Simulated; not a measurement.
# BAs: a test of stability by relaxation, part 3 of 4

Aim: for BAs, break the symmetry and see whether a relaxation comes back.

DFT PBE, scalar-relativistic, plane waves, PAW. Earlier steps stand in the parts before.

## (7) The disturbance

Cell sheared at random, sigma 0.03, atoms nudged by 0.01 Å. Displacements in the unstrained cell, with the mean shift removed:

```csv
atom,ux (Å),uy (Å),uz (Å)
B1,-0.012,0.014,-0.004
B2,-0.010,-0.002,-0.004
B3,0.010,-0.018,-0.015
B4,0.018,-0.005,0.003
B5,-0.011,-0.001,0.007
B6,-0.006,0.012,0.004
B7,0.011,0.003,0.002
B8,0.005,-0.007,0.000
As9,0.007,-0.019,-0.005
As10,-0.008,0.004,0.020
As11,0.000,0.001,0.003
As12,0.004,0.012,-0.014
As13,0.000,0.026,0.014
As14,-0.012,-0.019,-0.008
As15,-0.001,-0.006,0.003
As16,0.005,0.002,-0.005
```

Strain (xx, yy, zz, yz, xz, xy; engineering shear): (0.0483, -0.0441, -0.0042, -0.0312, -0.0286, 0.0273).

## (8) The disturbed cell, one point

File input.yaml:

```yaml
crystal:
  lattice:
    - [0.1342475993, 4.6718897668, -4.8637807742]
    - [5.1065034723, 4.6623255801, -0.1438117859]
    - [5.1096986248, 0.1406166334, -4.8574117401]
  atoms:
    - { symbol: B, position: [0.0031257867, -0.0001758117, 0.4977346405] }
    - { symbol: B, position: [0.0013392335, 0.4982798189, 0.499559884] }
    - { symbol: B, position: [0.4986441079, -0.0024891849, 0.5045536712] }
    - { symbol: B, position: [0.4973709471, 0.5016789777, 0.5021053676] }
    - { symbol: B, position: [0.0002182326, -0.0005090001, 0.9983064865] }
    - { symbol: B, position: [0.0014788489, 0.5010914815, 0.9976882394] }
    - { symbol: B, position: [0.4990698919, 0.0016475398, 1.0006026186] }
    - { symbol: B, position: [0.4988166856, 0.4998292165, 1.0011889119] }
    - { symbol: As, position: [0.1228984333, 0.1232270338, 0.1281679274] }
    - { symbol: As, position: [0.1242346817, 0.6266985747, 0.1215551319] }
    - { symbol: As, position: [0.6247533926, 0.1254354807, 0.1245982611] }
    - { symbol: As, position: [0.6273170307, 0.625254473, 0.125632935] }
    - { symbol: As, position: [0.1262010103, 0.1291609565, 0.62085173] }
    - { symbol: As, position: [0.1251485392, 0.6209659236, 0.6264807565] }
    - { symbol: As, position: [0.624223071, 0.1245988368, 0.625195985] }
    - { symbol: As, position: [0.6251601069, 0.6253056832, 0.6257774534] }
basis:
  ecutwfc: 420
kpoints:
  mp_grid: { grid: [6, 6, 6] }
hamiltonian:
  xc: pbe
scf:
  occupations: { method: gaussian, width: 0.05 }
output:
  forces: true
  stress: true
  eigenvalues: true
```

Started as:

```
> dft run input.yaml --threads 2 --pin off --max-ram 5120MiB --backend cpu --events-out ev --progress --plain --runs-dir out
```

Log (excerpt; [...] marks lines left out):

```text
Warning: RAYON_NUM_THREADS=2 ignored (pool sized by the plan → 2); use --threads N
[...]
Pseudopotentials: kind: paw
Pseudopotential: B, paw, valence charge 3, recommended cutoff 420 eV (normal), B.paw
Pseudopotential: As, paw, valence charge 15, recommended cutoff 420 eV (normal), As.paw
Functional definition: PBE
[...]
Crystal: 16 atoms, lattice volume = 221.790 Å³
[...]
  atom   5  B      0.28645963     0.26489517    -0.01458733
  atom   6  B      0.15666296    -0.15968224    -0.28003312
  atom   7  B      0.02447446     0.06231615    -0.14112909
  atom   8  B      0.15608352     0.31355686    -0.20142928
[...]
--- Stress (GPa, compression-positive) ---
       -9.702247      -3.994952       3.986052
       -3.994952       9.255842       5.303996
        3.986052       5.303996       2.782314
  P = ⅓ Tr σ = 0.7786 GPa (7.786 kbar)
--- Band table (eV; the first three rows and the last of 112) ---
[...]
```

Wall time 47 s (2 threads of Intel Xeon 6975P-C (Granite Rapids), shared host); peak memory 1.6 GiB.

## (9) Relaxation of the disturbed structure

Edit input.yaml of step 8 so:

```diff
@@ -34 +34,6 @@
   eigenvalues: true
+relax:
+  adjacent_minimum: "off"
+  f_tol: 0.01
+  max_steps: 80
+  cell: { stress_tol: 0.1 }
```

Started as:

```
> dft run input.yaml --threads 2 --pin off --max-ram 5120MiB --backend cpu --events-out ev --progress --plain --runs-dir out
```

Log:

```text
Warning: RAYON_NUM_THREADS=2 ignored (pool sized by the plan → 2); use --threads N
[... 9 set-up lines as earlier in the session ...]
Crystal: 16 atoms, lattice volume = 221.790 Å³
Basis set: ecut = 420 eV, 4331 PW (Γ), exchange–correlation on 96×96×96 points (8 copies of the dense FFT grid, shifted against one another)
Bands: 88, of which v1, the nominal top of the filled ones, is band 72 counted from 1 (71 counted from 0)
[... 2 set-up lines as earlier in the session ...]
k-points: 112 of 216 (time reversal used)
[... 8 set-up lines as earlier in the session ...]
SCF iter   1: F=—  HF=-40095.916727 eV  |F-HF|=—  |Δ(HF+E_count)|=         —  Δρ=1.21e-3  dr2=2.77e-3  ethr=1.77e-3  ⟨swp⟩=5.8  Hψ=36765  notcnv=0  defer=128
preconditioner: auto → Resta (q_TF=auto, 2.539 Å⁻¹)  ε∞=4.7  [insulator: Δε(μ)=0.198 eV  Ē_g=10.344 eV  σ=0.050 eV  W_gap=0.99  n_scr=60 (ndim 8)  ℏωp=19.9 eV  f_vac=0.000  D(μ)=0.01/eV (n_scr^D=0)  ε∞_Penn≈4.7]
SCF iter   2: F=—  HF=-40095.915467 eV  |F-HF|=—  |Δ(HF+E_count)|=   1.26e-3  Δρ=6.97e-4  dr2=9.59e-4  ethr=1.92e-6  ⟨swp⟩=2.6  Hψ=17149  notcnv=0  defer=310
SCF iter   3: F=—  HF=-40095.915874 eV  |F-HF|=—  |Δ(HF+E_count)|=   4.07e-4  Δρ=1.79e-4  dr2=9.75e-5  ethr=6.66e-7  ⟨swp⟩=2.0  Hψ=16898  notcnv=0  defer=310
SCF iter   4: F=—  HF=-40095.915735 eV  |F-HF|=—  |Δ(HF+E_count)|=   1.39e-4  Δρ=8.21e-5  dr2=1.43e-5  ethr=6.77e-8  ⟨swp⟩=2.0  Hψ=16898  notcnv=0  defer=310
SCF iter   5: F=—  HF=-40095.915762 eV  |F-HF|=—  |Δ(HF+E_count)|=   2.65e-5  Δρ=2.54e-5  dr2=1.42e-6  ethr=9.94e-9  ⟨swp⟩=2.0  Hψ=16898  notcnv=0  defer=310
SCF iter   6: F=—  HF=-40095.915763 eV  |F-HF|=—  |Δ(HF+E_count)|=   9.30e-7  Δρ=8.20e-6  dr2=1.50e-7  ethr=9.86e-10  ⟨swp⟩=2.0  Hψ=16879  notcnv=0  defer=310
SCF iter   7: F=-40095.915763 eV  HF=-40095.915763 eV  |F-HF|=3.06e-8  |Δ(HF+E_count)|=   3.09e-8  Δρ=3.43e-6  dr2=1.73e-8  ethr=6.94e-11  ⟨swp⟩=9.1  Hψ=42339  notcnv=0
SCF 1 converged in 7 iterations: F = -40095.915763 eV  dr2 = 1.73e-8
relax step   1: F+E_penalty+E_count = -40095.91576281 eV  Δ(F+E_penalty+E_count) = +0.000e0 eV  max|allowed force component| = 6.679e-1 eV/Å  Δτ_max = 0.0000 Å  P = +0.779 GPa  Ω = 221.790 Å³  (7 SCF iters, dr2 threshold 1.00e-7 eV, accepted)
Crystal: 16 atoms, lattice volume = 223.107 Å³
Basis set: ecut = 420 eV, 4349 PW (Γ), exchange–correlation on 96×96×96 points (8 copies of the dense FFT grid, shifted against one another)
[... 2 set-up lines as earlier in the session ...]
iter 1 solved again at ethr=2.59e-5 eV; its pass at ethr=3.10e-3 eV (dr2=3.73e-2 eV) is discarded
SCF iter   1: F=—  HF=-40096.784184 eV  |F-HF|=—  |Δ(HF+E_count)|=         —  Δρ=4.97e-3  dr2=3.75e-2  ethr=2.59e-5  ⟨swp⟩=2.5  Hψ=55507  notcnv=0
preconditioner: auto → Resta (q_TF=auto, 2.536 Å⁻¹)  ε∞=4.7  [insulator: Δε(μ)=1.001 eV  Ē_g=10.387 eV  σ=0.050 eV  W_gap=1.00  n_scr=58 (ndim 8)  ℏωp=19.9 eV  f_vac=0.002  D(μ)=0.00/eV (n_scr^D=0)  ε∞_Penn≈4.7]
SCF iter   2: F=—  HF=-40096.782969 eV  |F-HF|=—  |Δ(HF+E_count)|=   1.22e-3  Δρ=2.92e-3  dr2=1.33e-2  ethr=2.59e-5  ⟨swp⟩=1.0  Hψ=9856  notcnv=0
SCF iter   3: F=—  HF=-40096.783202 eV  |F-HF|=—  |Δ(HF+E_count)|=   2.33e-4  Δρ=2.67e-4  dr2=1.57e-4  ethr=9.26e-6  ⟨swp⟩=2.0  Hψ=13451  notcnv=0
SCF iter   4: F=—  HF=-40096.783228 eV  |F-HF|=—  |Δ(HF+E_count)|=   2.63e-5  Δρ=8.08e-5  dr2=1.13e-5  ethr=1.09e-7  ⟨swp⟩=2.0  Hψ=17920  notcnv=0
SCF iter   5: F=—  HF=-40096.783235 eV  |F-HF|=—  |Δ(HF+E_count)|=   6.97e-6  Δρ=2.48e-5  dr2=1.89e-6  ethr=1.11e-9  ⟨swp⟩=8.6  Hψ=55662  notcnv=0
SCF iter   6: F=-40096.783233 eV  HF=-40096.783233 eV  |F-HF|=1.34e-7  |Δ(HF+E_count)|=   2.05e-6  Δρ=9.81e-6  dr2=2.07e-7  ethr=1.11e-9  ⟨swp⟩=6.1  Hψ=43525  notcnv=0
SCF 2 converged in 6 iterations: F = -40096.783233 eV  dr2 = 2.07e-7
relax step   2: F+E_penalty+E_count = -40096.78323320 eV  Δ(F+E_penalty+E_count) = -8.675e-1 eV  max|allowed force component| = 3.502e-1 eV/Å  Δτ_max = 0.0256 Å  P = -0.327 GPa  Ω = 223.107 Å³  energy of the carried Pulay correction = -8.004e-4 eV  (6 SCF iters, dr2 threshold 1.60e-6 eV, accepted)
Crystal: 16 atoms, lattice volume = 222.364 Å³
Basis set: ecut = 420 eV, 4285 PW (Γ), exchange–correlation on 96×96×96 points (8 copies of the dense FFT grid, shifted against one another)
iter 1 solved again at ethr=3.89e-6 eV; its pass at ethr=3.10e-3 eV (dr2=5.60e-3 eV) is discarded
SCF iter   1: F=—  HF=-40096.839184 eV  |F-HF|=—  |Δ(HF+E_count)|=         —  Δρ=1.99e-3  dr2=6.63e-3  ethr=3.89e-6  ⟨swp⟩=2.5  Hψ=45049  notcnv=0
preconditioner: auto → Resta (q_TF=auto, 2.538 Å⁻¹)  ε∞=4.7  [insulator: Δε(μ)=1.201 eV  Ē_g=10.414 eV  σ=0.050 eV  W_gap=1.00  n_scr=58 (ndim 8)  ℏωp=19.9 eV  f_vac=0.001  D(μ)=0.00/eV (n_scr^D=0)  ε∞_Penn≈4.7]
SCF iter   2: F=—  HF=-40096.838150 eV  |F-HF|=—  |Δ(HF+E_count)|=   1.03e-3  Δρ=1.12e-3  dr2=2.00e-3  ethr=3.89e-6  ⟨swp⟩=1.3  Hψ=9938  notcnv=0
SCF iter   3: F=—  HF=-40096.837836 eV  |F-HF|=—  |Δ(HF+E_count)|=   3.14e-4  Δρ=8.90e-5  dr2=1.72e-5  ethr=1.39e-6  ⟨swp⟩=2.0  Hψ=13315  notcnv=0
SCF iter   4: F=—  HF=-40096.837853 eV  |F-HF|=—  |Δ(HF+E_count)|=   1.69e-5  Δρ=3.79e-5  dr2=3.30e-6  ethr=1.11e-9  ⟨swp⟩=9.1  Hψ=56526  notcnv=0
SCF iter   5: F=-40096.837853 eV  HF=-40096.837853 eV  |F-HF|=1.44e-7  |Δ(HF+E_count)|=   3.06e-7  Δρ=1.67e-5  dr2=6.59e-7  ethr=1.11e-9  ⟨swp⟩=6.1  Hψ=42987  notcnv=0
SCF 3 converged in 5 iterations: F = -40096.837853 eV  dr2 = 6.59e-7
relax step   3: F+E_penalty+E_count = -40096.83785306 eV  Δ(F+E_penalty+E_count) = -5.462e-2 eV  max|allowed force component| = 7.815e-3 eV/Å  Δτ_max = 0.0165 Å  P = +0.041 GPa  Ω = 222.364 Å³  energy of the carried Pulay correction = -3.492e-4 eV  (5 SCF iters, dr2 threshold 1.60e-6 eV, accepted)
[... 9 lines left out ...]
relax step   4: F+E_penalty+E_count = -40096.84245543 eV  Δ(F+E_penalty+E_count) = -4.602e-3 eV  max|allowed force component| = 7.752e-3 eV/Å  Δτ_max = 0.0000 Å  P = +0.064 GPa  Ω = 222.364 Å³  stress off target by 1.75e-1 GPa  SCF on the basis re-selected at this cell (its energy is not comparable with the rows above)  (6 SCF iters)
[... 9 lines left out ...]
relax step   5: F+E_penalty+E_count = -40096.84253504 eV  Δ(F+E_penalty+E_count) = -7.961e-5 eV  max|allowed force component| = 5.432e-4 eV/Å  Δτ_max = 0.0018 Å  P = +0.002 GPa  Ω = 222.470 Å³  energy of the carried Pulay correction = -6.463e-5 eV  (4 SCF iters, dr2 threshold 7.67e-8 eV, accepted)
iter 1 solved again at ethr=4.08e-8 eV; its pass at ethr=3.10e-3 eV (dr2=5.87e-5 eV) is discarded
SCF iter   1: F=—  HF=-40096.842690 eV  |F-HF|=—  |Δ(HF+E_count)|=         —  Δρ=4.90e-6  dr2=4.23e-8  ethr=4.08e-8  ⟨swp⟩=3.7  Hψ=57885  notcnv=0
SCF iter   2: F=—  HF=-40096.842691 eV  |F-HF|=—  |Δ(HF+E_count)|=   1.48e-6  Δρ=2.98e-6  dr2=1.50e-8  ethr=2.94e-11  ⟨swp⟩=2.3  Hψ=17989  notcnv=0
SCF iter   3: F=—  HF=-40096.842691 eV  |F-HF|=—  |Δ(HF+E_count)|=   1.15e-8  Δρ=1.65e-6  dr2=5.24e-9  ethr=1.04e-11  ⟨swp⟩=1.4  Hψ=9906  notcnv=0
SCF iter   4: F=-40096.842691 eV  HF=-40096.842691 eV  |F-HF|=1.24e-10  |Δ(HF+E_count)|=   5.97e-9  Δρ=1.93e-7  dr2=6.32e-11  ethr=1.00e-12  ⟨swp⟩=2.9  Hψ=33924  notcnv=0
SCF 6 converged in 4 iterations: F = -40096.842691 eV  dr2 = 6.32e-11
relax step   6: F+E_penalty+E_count = -40096.84269129 eV  Δ(F+E_penalty+E_count) = -1.562e-4 eV  max|allowed force component| = 5.422e-4 eV/Å  Δτ_max = 0.0000 Å  P = +0.001 GPa  Ω = 222.470 Å³  stress off target by 4.44e-3 GPa  SCF on the basis re-selected at this cell (its energy is not comparable with the rows above)  (4 SCF iters)
basis re-selected at this cell: Δ(F+E_penalty+E_count) = -1.562e-4 eV, ΔP = -0.000 GPa vs the last step (what re-selecting the basis moved, of the pressure what is left beyond the Pulay correction that the steps carried, after the strain that the cell walked since its last selection, with what the two solves' SCF thresholds leave and, on support functions, any second-order correction that the steps lacked; it is no measure of the basis error at this ecutwfc). This SCF's stress stands 4.44e-3 GPa from its target on what of the cell is left free (relax.cell.stress_tol is 1.00e-1 GPa) and its largest allowed force component is 5.42e-4 eV/Å (relax.f_tol is 1.00e-2 eV/Å): within both
SCF converged after 4 iterations
Free energy (F): -40096.842691 eV
Harris-Foulkes:  -40096.842691 eV  (|F-HF|=1.24e-10)
Internal energy: -40096.842691 eV  (E = F + TS)
E sigma→0 (E₀):  -40096.842691 eV
Fermi energy:    11.411439 eV
--- Per-component energies (eV) ---
  E_band       = -1720.939732
  E_kinetic    = 1209.559848
  E_local      = -13692.855343  (includes V_loc(G=0)·N_el)
  E_nonlocal   = -5262.609060
  E_hartree    = 7573.685761
  E_xc         = -888.865070
  E_vxc        = -937.889164  (∫ρ·V_xc dr)
  E_paw        = -15322.232895  (= ΣΔE_a)
  E_vpaw       = 1815.482069  (= ΣTr[D̂ρ^β])
  E_aug_tail   = 0.000045  (compensation charges beyond the density's cutoff)
  E_ewald      = -13713.525976
  E_smearing   = -0.000000  (= −TS)
  E_closure    = 0.000000  (closes the sum)
  Σ components = -40096.842691   (vs F -40096.842691, Δ=0.00e0)
--- Forces (eV/Å), atoms counted from 1 ---
  atom   1  B      0.00002610    -0.00002984     0.00023594
  atom   2  B     -0.00004263    -0.00004287    -0.00012581
  atom   3  B     -0.00024615     0.00024660     0.00054220
  atom   4  B     -0.00020834     0.00005976     0.00013202
  atom   5  B     -0.00005475     0.00011019    -0.00020948
  atom   6  B     -0.00000993     0.00002095     0.00005253
  atom   7  B     -0.00023854    -0.00000745     0.00012440
  atom   8  B     -0.00025303     0.00012295     0.00031689
  atom   9  As     0.00031663     0.00010808    -0.00020723
  atom  10  As     0.00025433    -0.00023797    -0.00025513
  atom  11  As    -0.00009748     0.00000128    -0.00013951
  atom  12  As    -0.00013578    -0.00013359     0.00006967
  atom  13  As     0.00027321    -0.00017162    -0.00021390
  atom  14  As     0.00013902     0.00018490    -0.00029716
  atom  15  As     0.00006509    -0.00016664    -0.00006223
  atom  16  As     0.00021254    -0.00006442     0.00003668
  max |Σ_I F_I| component: 2.90e-7 eV/Å
--- Stress (GPa, compression-positive) ---
        0.001978       0.000075       0.000783
        0.000075       0.004134      -0.001365
        0.000783      -0.001365      -0.001660
  P = ⅓ Tr σ = 0.0015 GPa (0.015 kbar)
--- Band table (eV; the first three rows and the last of 112) ---
  k-point 0: bands = ["-24.9836", "-24.9836", "-24.9836", "-24.9788", "-24.9788", "-24.9788", "-24.9758", "-24.9758", "-24.9758", "-24.9758", "-24.9734", "-24.9734", "-24.9734", "-24.9734", "-24.9734", "-24.9734", "-24.9734", "-24.9734", "-24.9641", "-24.9641", "-24.9641", "-24.9641", "-24.9641", "-24.9641", "-24.9636", "-24.9636", "-24.9636", "-24.9581", "-24.9581", "-24.9557", "-24.9557", "-24.9557", "-24.9557", "-24.9557", "-24.9557", "-24.9557", "-24.9557", "-24.9526", "-24.9526", "-24.9526", "-4.4149", "-1.6178", "-1.6178", "-1.6178", "-1.6177", "-0.3377", "-0.3375", "-0.3375", "2.1735", "2.1735", "2.1735", "2.1736", "2.3983", "2.3984", "2.3985", "6.8146", "6.8147", "6.8147", "6.8148", "6.8149", "6.8149", "9.0206", "9.0206", "9.0206", "9.0207", "9.0208", "9.0209", "9.0209", "9.0209", "10.8056", "10.8058", "10.8059", "12.2695", "12.2696", "12.2698", "12.2729", "12.2730", "12.2733", "13.3782", "13.3783", "13.3783", "13.3783", "14.0616", "14.0618", "14.0619", "15.2242", "15.5761", "15.5762"]
  k-point 1: bands = ["-24.9829", "-24.9829", "-24.9829", "-24.9786", "-24.9783", "-24.9783", "-24.9760", "-24.9758", "-24.9758", "-24.9758", "-24.9736", "-24.9736", "-24.9733", "-24.9733", "-24.9733", "-24.9727", "-24.9727", "-24.9727", "-24.9649", "-24.9649", "-24.9649", "-24.9646", "-24.9646", "-24.9646", "-24.9631", "-24.9631", "-24.9631", "-24.9581", "-24.9581", "-24.9564", "-24.9564", "-24.9563", "-24.9560", "-24.9560", "-24.9556", "-24.9556", "-24.9556", "-24.9529", "-24.9529", "-24.9529", "-4.3028", "-1.9966", "-1.5784", "-1.5783", "-1.5783", "-0.5199", "-0.5198", "-0.5197", "2.3249", "2.3250", "2.3250", "2.6839", "2.6841", "2.6842", "2.7741", "6.4479", "6.4480", "6.4482", "6.9191", "6.9192", "6.9193", "8.4034", "8.4037", "8.4037", "8.7944", "8.7945", "8.7946", "9.0965", "9.0967", "9.7751", "10.5926", "10.5927", "12.3206", "12.3207", "12.3209", "13.0267", "13.0269", "13.0272", "13.4229", "13.8547", "13.8548", "13.8548", "14.1733", "14.3432", "14.3434", "15.4554", "15.4556", "15.4557"]
  k-point 2: bands = ["-24.9810", "-24.9810", "-24.9810", "-24.9780", "-24.9770", "-24.9770", "-24.9767", "-24.9767", "-24.9767", "-24.9765", "-24.9743", "-24.9743", "-24.9719", "-24.9719", "-24.9719", "-24.9708", "-24.9708", "-24.9708", "-24.9668", "-24.9668", "-24.9668", "-24.9661", "-24.9661", "-24.9661", "-24.9619", "-24.9619", "-24.9619", "-24.9580", "-24.9580", "-24.9580", "-24.9579", "-24.9579", "-24.9568", "-24.9568", "-24.9552", "-24.9552", "-24.9552", "-24.9537", "-24.9537", "-24.9537", "-3.9704", "-2.7319", "-1.4501", "-1.4501", "-1.4501", "-0.8825", "-0.8824", "-0.8824", "2.7320", "2.7320", "2.7321", "3.1922", "3.1923", "3.1923", "4.1669", "5.9133", "5.9133", "5.9134", "7.2090", "7.2092", "7.2093", "7.2242", "7.2243", "7.2244", "7.8819", "8.2718", "8.2719", "8.2720", "9.3211", "9.3213", "10.1399", "10.1401", "12.6610", "12.6612", "12.6613", "13.5549", "13.8227", "13.8228", "13.8229", "14.0129", "14.6645", "14.6647", "14.6650", "14.9323", "14.9324", "15.6086", "15.6087", "16.2604"]
  k-point 111: bands = ["-24.9787", "-24.9787", "-24.9787", "-24.9787", "-24.9787", "-24.9787", "-24.9773", "-24.9773", "-24.9755", "-24.9755", "-24.9755", "-24.9755", "-24.9694", "-24.9694", "-24.9694", "-24.9694", "-24.9694", "-24.9694", "-24.9683", "-24.9683", "-24.9683", "-24.9683", "-24.9683", "-24.9683", "-24.9600", "-24.9600", "-24.9600", "-24.9600", "-24.9600", "-24.9600", "-24.9575", "-24.9575", "-24.9575", "-24.9575", "-24.9546", "-24.9546", "-24.9546", "-24.9546", "-24.9546", "-24.9546", "-3.4328", "-3.4328", "-1.2165", "-1.2165", "-1.2164", "-1.2164", "-1.2164", "-1.2164", "3.1943", "3.1943", "3.1943", "3.1944", "3.1944", "3.1944", "5.9344", "5.9344", "6.1651", "6.1651", "6.1652", "6.1652", "6.1652", "6.1653", "7.6987", "7.6987", "7.6987", "7.6987", "7.6990", "7.6990", "9.6814", "9.6815", "9.6817", "9.6818", "13.2038", "13.2039", "13.2039", "13.2039", "13.2043", "13.2043", "13.7643", "13.7643", "15.4207", "15.4208", "15.4209", "15.4209", "16.5963", "16.5963", "16.5965", "16.5965"]
--- Relaxed structure (4 steps of the walk, 4 accepted, 2 SCFs on fresh bases) ---
  F+E_penalty+E_count = -40096.84269129 eV   max|allowed force component| = 5.422e-4 eV/Å   (the final SCF, on the basis selected at the relaxed cell)
  cell:  # Å, volume = 222.4697 Å³
    - [1.414847582925649e-5, 4.809200853478703, -4.809340362497837]
    - [4.809274674917454, 4.809223461048044, 4.773780448219522e-6]
    - [4.8092802964190815, -1.5547230017301517e-5, -4.809367784751588]
  atoms:
    - { symbol: B, position: [5.176202489465265e-6, -3.1049406521155287e-6, 0.49999432587072473] }
    - { symbol: B, position: [1.8171121701771042e-6, 0.5000019893643843, 0.49998795097601445] }
    - { symbol: B, position: [0.5000036135258695, -7.854605599932896e-6, 0.500014230017098] }
    - { symbol: B, position: [0.4999979225527423, 0.49999951650993635, 0.5000079301125054] }
    - { symbol: B, position: [-6.423737649308148e-6, 5.012627612543952e-6, 0.9999906791930304] }
    - { symbol: B, position: [1.0163699881715615e-8, 0.49999861966659354, 0.9999956240946888] }
    - { symbol: B, position: [0.4999978390094648, 3.3859573859151837e-6, 1.0000059613639647] }
    - { symbol: B, position: [0.500000879733585, 0.49999996861278095, 1.0000099868760504] }
    - { symbol: As, position: [0.12499772670906704, 0.1249983818904795, 0.12499283898636399] }
    - { symbol: As, position: [0.1250011187275727, 0.6250051728492125, 0.12498713241614888] }
    - { symbol: As, position: [0.6249939188887053, 0.12500166553149333, 0.12501007644719017] }
    - { symbol: As, position: [0.6249994500193207, 0.6250034457933062, 0.12500720286077294] }
    - { symbol: As, position: [0.12500341853125693, 0.12500135752277064, 0.6249897821478002] }
    - { symbol: As, position: [0.12499694520720489, 0.624998211268273, 0.6249950839964231] }
    - { symbol: As, position: [0.625003702449265, 0.12499991399070054, 0.6250043223504912] }
    - { symbol: As, position: [0.6250028848052355, 0.6249943179613229, 0.625006872290733] }
```

It took 6.1 min on 2 threads of Intel Xeon 6975P-C (Granite Rapids), shared host; peak memory 1.7 GiB.

Step by step:

| step | energy from step 1 (eV/cell) | largest force component (eV/Å) | pressure (GPa) | volume (Å³) |
| --- | --- | --- | --- | --- |
| 1 | 0.0000 | 0.6679 | 0.78 | 221.79 |
| 2 | -0.8675 | 0.3502 | -0.33 | 223.11 |
| 3 | -0.9221 | 0.0078 | 0.04 | 222.36 |
| 4 | -0.9267 | 0.0078 | 0.06 | 222.36 |
| 5 | -0.9268 | 0.0005 | 0.00 | 222.47 |
| 6 | -0.9269 | 0.0005 | 0.00 | 222.47 |

Step 1 is the start. Steps 4, 6 each repeat the geometry before them on a plane-wave basis chosen anew, so the energy can jump there without any move.

|  | before | after | change |
| --- | --- | --- | --- |
| a (Å) | 6.745 | 6.801 | +0.8 % |
| b (Å) | 6.916 | 6.801 | -1.7 % |
| c (Å) | 7.051 | 6.801 | -3.5 % |
| α (°) | 55.75 | 60.00 | +7.6 % |
| β (°) | 58.34 | 60.00 | +2.8 % |
| γ (°) | 60.23 | 60.00 | -0.4 % |
| volume (Å³/atom) | 13.86 | 13.90 | +0.3 % |
| shortest distance (Å) | 2.030 | 2.082 | +2.6 % |
| space group (0.01 Å) | P1 | F-43m | changed |

[end of part 3 of 4]
